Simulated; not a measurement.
# InO: a two-dimensional strain map, part 3 of 3

This session takes InO and sets out to strain the cell in the xy plane and along z independently.

DFT PBEsol, scalar-relativistic, plane waves, PAW. The steps go on from the part before.

## (23) At p = 0.050, q = 0.025

The input, input.yaml:

```yaml
crystal:
  lattice:
    - [3.6262944914, 0.0, 0.0]
    - [-1.8131472457, 3.1404631511, 0.0]
    - [0.0, 0.0, 16.2740275]
  atoms:
    - { symbol: In, position: [0.6666666667, 0.3333333333, 0.590021] }
    - { symbol: In, position: [0.6666666667, 0.3333333333, 0.409979] }
    - { symbol: O, position: [0.0, 0.0, 0.639867] }
    - { symbol: O, position: [0.0, 0.0, 0.360133] }
basis:
  ecutwfc: 420
kpoints:
  mp_grid: { grid: [12, 12, 2] }
hamiltonian:
  xc: pbesol
scf:
  occupations: { method: gaussian, width: 0.03 }
output:
  forces: true
  stress: true
  eigenvalues: true
```

Launch:

```sh
> dft run input.yaml --threads 1 --pin off --max-ram 2560MiB --backend cpu --events-out ev --progress --plain --runs-dir out
```

Standard output, cut to the lines that bear on the results:

```text
Warning: RAYON_NUM_THREADS=1 ignored (pool sized by the plan → 1); use --threads N
[...]
Pseudopotentials: kind: paw
Pseudopotential: In, paw, valence charge 13, recommended cutoff 420 eV (normal), In.paw
Pseudopotential: O, paw, valence charge 6, recommended cutoff 420 eV (normal), O.paw
Functional definition: PBEsol
[...]
Crystal: 4 atoms, lattice volume = 185.333 Å³
[...]
  atom   1  In     0.00000000    -0.00000000     0.58170351
  atom   2  In     0.00000000    -0.00000000    -0.58170351
  atom   3  O     -0.00000000    -0.00000000    -1.03210533
  atom   4  O     -0.00000000    -0.00000000     1.03210533
[...]
--- Stress (GPa, compression-positive) ---
       -6.439954      -0.000000       0.000000
        0.000000      -6.439954       0.000000
        0.000000       0.000000      -2.589033
  P = ⅓ Tr σ = -5.1563 GPa (-51.563 kbar)
--- Band table (eV; the first three rows and the last of 38) ---
[... band rows left out ...]
[...]
```

It took 14 s on 1 thread of Intel Xeon Platinum 8259CL at 2.50GHz (Skylake/Cascade Lake), shared host; peak memory 0.49 GiB.

## (24) p = -0.025, q = -0.025

Edit input.yaml of step 23 so:

```diff
@@ -2,5 +2,5 @@
   lattice:
-    - [3.6262944914, 0.0, 0.0]
-    - [-1.8131472457, 3.1404631511, 0.0]
-    - [0.0, 0.0, 16.2740275]
+    - [3.3672734563, 0.0, 0.0]
+    - [-1.6836367282, 2.9161443546, 0.0]
+    - [0.0, 0.0, 15.4801725]
   atoms:
```

Launch:

```sh
> dft run input.yaml --threads 1 --pin off --max-ram 2560MiB --backend cpu --events-out ev --progress --plain --runs-dir out
```

Standard output, cut to the lines that bear on the results:

```text
Warning: RAYON_NUM_THREADS=1 ignored (pool sized by the plan → 1); use --threads N
[...]
[... 4 set-up lines as earlier in the session ...]
[...]
Crystal: 4 atoms, lattice volume = 152.007 Å³
[...]
  atom   1  In     0.00000000     0.00000000    -0.25040287
  atom   2  In     0.00000000     0.00000000     0.25040287
  atom   3  O     -0.00000000     0.00000000     0.37918005
  atom   4  O      0.00000000     0.00000000    -0.37918005
[...]
--- Stress (GPa, compression-positive) ---
        1.731594      -0.000000      -0.000000
       -0.000000       1.731594      -0.000000
       -0.000000      -0.000000       0.995003
  P = ⅓ Tr σ = 1.4861 GPa (14.861 kbar)
--- Band table (eV; the first three rows and the last of 38) ---
[... band rows left out ...]
[...]
```

Wall time 20 s (1 thread of Intel Xeon Platinum 8259CL at 2.50GHz (Skylake/Cascade Lake), shared host); peak memory 0.45 GiB.

## (25) Point p = -0.025, q = 0.025

Edit input.yaml of step 24 so:

```diff
@@ -4,3 +4,3 @@
     - [-1.6836367282, 2.9161443546, 0.0]
-    - [0.0, 0.0, 15.4801725]
+    - [0.0, 0.0, 16.2740275]
   atoms:
```

Launch:

```sh
> dft run input.yaml --threads 1 --pin off --max-ram 2560MiB --backend cpu --events-out ev --progress --plain --runs-dir out
```

Standard output, cut to the lines that bear on the results:

```text
[...]
SCF converged after 7 iterations
Free energy (F): -12171.797460 eV
[...]
E sigma→0 (E₀):  -12171.797460 eV
Entropy (-TS):   -0.000000 eV (-0.000 meV/atom)
Fermi energy:    -0.154765 eV
[...]
--- Forces (eV/Å), atoms counted from 1 ---
  atom   1  In    -0.00000000    -0.00000000    -0.51088150
  atom   2  In    -0.00000000    -0.00000000     0.51088150
  atom   3  O     -0.00000000     0.00000000     0.00823847
  atom   4  O     -0.00000000     0.00000000    -0.00823847
[...]
--- Stress (GPa, compression-positive) ---
        0.833027       0.000000       0.000000
        0.000000       0.833027       0.000000
        0.000000       0.000000      -1.463564
  P = ⅓ Tr σ = 0.0675 GPa (0.675 kbar)
--- Band table (eV; the first three rows and the last of 38) ---
[... band rows left out ...]
[...]
```

Run time: 13 s. Hardware: 1 thread of Intel Xeon Platinum 8259CL at 2.50GHz (Skylake/Cascade Lake), shared host; peak memory 0.47 GiB.

## (26) p = 0.025, q = -0.025

Edit input.yaml of step 25 so:

```diff
@@ -2,5 +2,5 @@
   lattice:
-    - [3.3672734563, 0.0, 0.0]
-    - [-1.6836367282, 2.9161443546, 0.0]
-    - [0.0, 0.0, 16.2740275]
+    - [3.5399541463, 0.0, 0.0]
+    - [-1.7699770732, 3.0656902189, 0.0]
+    - [0.0, 0.0, 15.4801725]
   atoms:
```

Launch:

```sh
> dft run input.yaml --threads 1 --pin off --max-ram 2560MiB --backend cpu --events-out ev --progress --plain --runs-dir out
```

Standard output, cut to the lines that bear on the results:

```text
[...]
SCF converged after 7 iterations
Free energy (F): -12171.637232 eV
[...]
E sigma→0 (E₀):  -12171.637232 eV
Fermi energy:    -0.627966 eV
[...]
--- Forces (eV/Å), atoms counted from 1 ---
  atom   1  In     0.00000000    -0.00000000     0.61929034
  atom   2  In    -0.00000000    -0.00000000    -0.61929034
  atom   3  O     -0.00000000    -0.00000000    -0.48910983
  atom   4  O     -0.00000000    -0.00000000     0.48910983
[...]
--- Stress (GPa, compression-positive) ---
       -4.552397      -0.000000      -0.000000
       -0.000000      -4.552397       0.000000
       -0.000000       0.000000      -0.374197
  P = ⅓ Tr σ = -3.1597 GPa (-31.597 kbar)
--- Band table (eV; the first three rows and the last of 38) ---
[... band rows left out ...]
[...]
```

Wall time 17 s (1 thread of Intel Xeon Platinum 8259CL at 2.50GHz (Skylake/Cascade Lake), shared host); peak memory 0.47 GiB.

## (27) p = 0.025, q = 0.025

Edit input.yaml of step 26 so:

```diff
@@ -4,3 +4,3 @@
     - [-1.7699770732, 3.0656902189, 0.0]
-    - [0.0, 0.0, 15.4801725]
+    - [0.0, 0.0, 16.2740275]
   atoms:
```

Launch:

```sh
> dft run input.yaml --threads 1 --pin off --max-ram 2560MiB --backend cpu --events-out ev --progress --plain --runs-dir out
```

Standard output, cut to the lines that bear on the results:

```text
Warning: RAYON_NUM_THREADS=1 ignored (pool sized by the plan → 1); use --threads N
[...]
[... 4 set-up lines as earlier in the session ...]
[...]
Crystal: 4 atoms, lattice volume = 176.612 Å³
[...]
  atom   1  In     0.00000000    -0.00000000     0.31510224
  atom   2  In    -0.00000000    -0.00000000    -0.31510224
  atom   3  O     -0.00000000    -0.00000000    -0.78370465
  atom   4  O      0.00000000    -0.00000000     0.78370465
[...]
--- Stress (GPa, compression-positive) ---
       -4.753869      -0.000000       0.000000
       -0.000000      -4.753869       0.000000
        0.000000       0.000000      -2.399629
  P = ⅓ Tr σ = -3.9691 GPa (-39.691 kbar)
--- Band table (eV; the first three rows and the last of 38) ---
[... band rows left out ...]
[...]
```

It took 15 s on 1 thread of Intel Xeon Platinum 8259CL at 2.50GHz (Skylake/Cascade Lake), shared host; peak memory 0.48 GiB.

## (28) All points together

Energy above the undisturbed cell in meV/atom; points alike by symmetry are filled in, and a dash was not computed:

```csv
p \ q,-0.050,-0.025,0.000,0.025,0.050
-0.050,60.8,43.4,35.3,35.1,41.4
-0.025,5.8,-5.0,-6.9,-1.3,10.5
0.000,2.9,-2.9,0.0,10.0,25.8
0.025,40.7,38.8,45.2,58.3,77.1
0.050,109.9,110.8,119.8,135.2,155.9
```

Pressure in GPa:

```csv
p \ q,-0.050,-0.025,0.000,0.025,0.050
-0.050,6.2,5.1,4.1,3.3,2.5
-0.025,2.4,1.5,0.7,0.1,-0.5
0.000,-0.5,-1.2,-1.8,-2.3,-2.7
0.025,-2.6,-3.2,-3.6,-4.0,-4.3
0.050,-4.1,-4.6,-4.9,-5.2,-5.4
```

Gap on the mesh in eV:

```
 p \ q  -0.050  -0.025  0.000  0.025  0.050
-0.050    0.50    0.38   0.25   0.12   0.00
-0.025    0.51    0.41   0.30   0.19   0.08
 0.000    0.49    0.41   0.33   0.24   0.15
 0.025    0.41    0.40   0.34   0.27   0.19
 0.050    0.28    0.28   0.28   0.28   0.23
```

Where the gap reads zero, the mesh chosen for the insulator is on the coarse side.

## (29) Summary of results

This closing draws on all 3 parts.

```
                         quantity                                      value
                    highest point  155.9 meV/atom at (p, q) = (0.050, 0.050)
lowest point away from the origin           -6.9 meV/atom at (-0.025, 0.000)
```

In words: Of the points run, the lowest is (-0.025, 0.000), 6.9 meV/atom below the undisturbed cell, which was taken as given and not relaxed at this level. At |p| = |q| = 0.050, points where p and q have the same sign cost 108.4 meV/atom on average, those of opposite sign 75.7: stretching in the plane is cheaper with a contraction along z. The gap on the mesh runs from 0.00 to 0.51 eV over the map. Spin polarisation is off in the runs that give these values; a magnetic solution could lie lower. The cell holds empty space of several Å, a single layer or slab in vacuum, so volume, pressure and the long edge depend on that space.

Spin-orbit coupling is left out, though the cell holds In; it can move the gap.
